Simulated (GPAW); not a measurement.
Write an ASE script for GPAW 26.7.0 that does the following.

| Item | Value |
| --- | --- |
| Task | single point |
| Functional | PBE |
| Potentials or basis | GPAW PAW data sets (gpaw-data 1.2.1) |
| Cutoff | 800 eV |
| Basis | pw |
| k mesh | 10 × 10 × 9 |
| Occupations | fermi-dirac, width 0.05 eV |
| Spin | collinear spin, ferromagnetic start |
| Starting moments | [4.5, 0.0, 0.0] μB |
| Maxiter | 150 |

FeB2:

```xyz
3
Lattice="3.0450 0.0000 0.0000 -1.5225 2.6370 0.0000 0.0000 0.0000 3.0350" Properties=species:S:1:pos:R:3 pbc="T T T"
Fe    0.0000    0.0000    0.0000
B     1.5225    0.8790    1.5175
B     0.0000    1.7580    1.5175
```

One way to write it, as run:

run.py

```python
from ase import Atoms
from ase.dft.bandgap import bandgap
from ase.io import write
from ase.units import GPa
from gpaw import GPAW, PW

atoms = Atoms(['Fe', 'B', 'B'],
              cell=[[3.045, 0.0, 0.0],
                    [-1.5225, 2.6370473545, 0.0],
                    [0.0, 0.0, 3.035]],
              scaled_positions=[[0.0, 0.0, 0.0],
                                [0.6666666667, 0.3333333333, 0.5],
                                [0.3333333333, 0.6666666667, 0.5]],
              pbc=True)
atoms.set_initial_magnetic_moments([4.5, 0.0, 0.0])

calc = GPAW(mode=PW(800),
            xc='PBE',
            kpts={'size': (10, 10, 9), 'gamma': True},
            occupations={'name': 'fermi-dirac', 'width': 0.05},
            nbands=18,
            convergence={'density': 1e-05, 'energy': 1e-05},
            maxiter=150,
            txt='gpaw.txt')
atoms.calc = calc
energy = atoms.get_potential_energy()
forces = atoms.get_forces()
stress = atoms.get_stress()
calc.write('gs.gpw')
write('result.traj', atoms)
print(f'Energy: {energy:.6f} eV')
print('Forces (eV/A):')
print(forces.round(4))
print('Stress (GPa):', (stress / GPa).round(3))
print('Moments:', calc.get_magnetic_moments().round(3))
print('Fermi level:', round(calc.get_fermi_level(), 4), 'eV')
print(f'Gap: {bandgap(calc)[0]:.4f} eV, direct: {bandgap(calc, direct=True)[0]:.4f} eV')
```

Potentials or basis: GPAW PAW data sets (gpaw-data 1.2.1), pw.

Command:

```bash
$ OMP_NUM_THREADS=1 python run.py
```

Results of the run:

```json
{
 "Pressure": "-10.9 GPa",
 "Band gap on the k mesh": "none (metal or under the smearing width)",
 "Net moment": "2.32 μB per cell",
 "Site moments": "Fe +2.15; B +0.03 μB"
}
```

Caveat: a cell with one magnetic atom can't hold antiferromagnetic order, which such compounds often take.

It took 60 s on 1 thread of Arm Neoverse V1, on a shared host, peak memory 0.21 GiB.
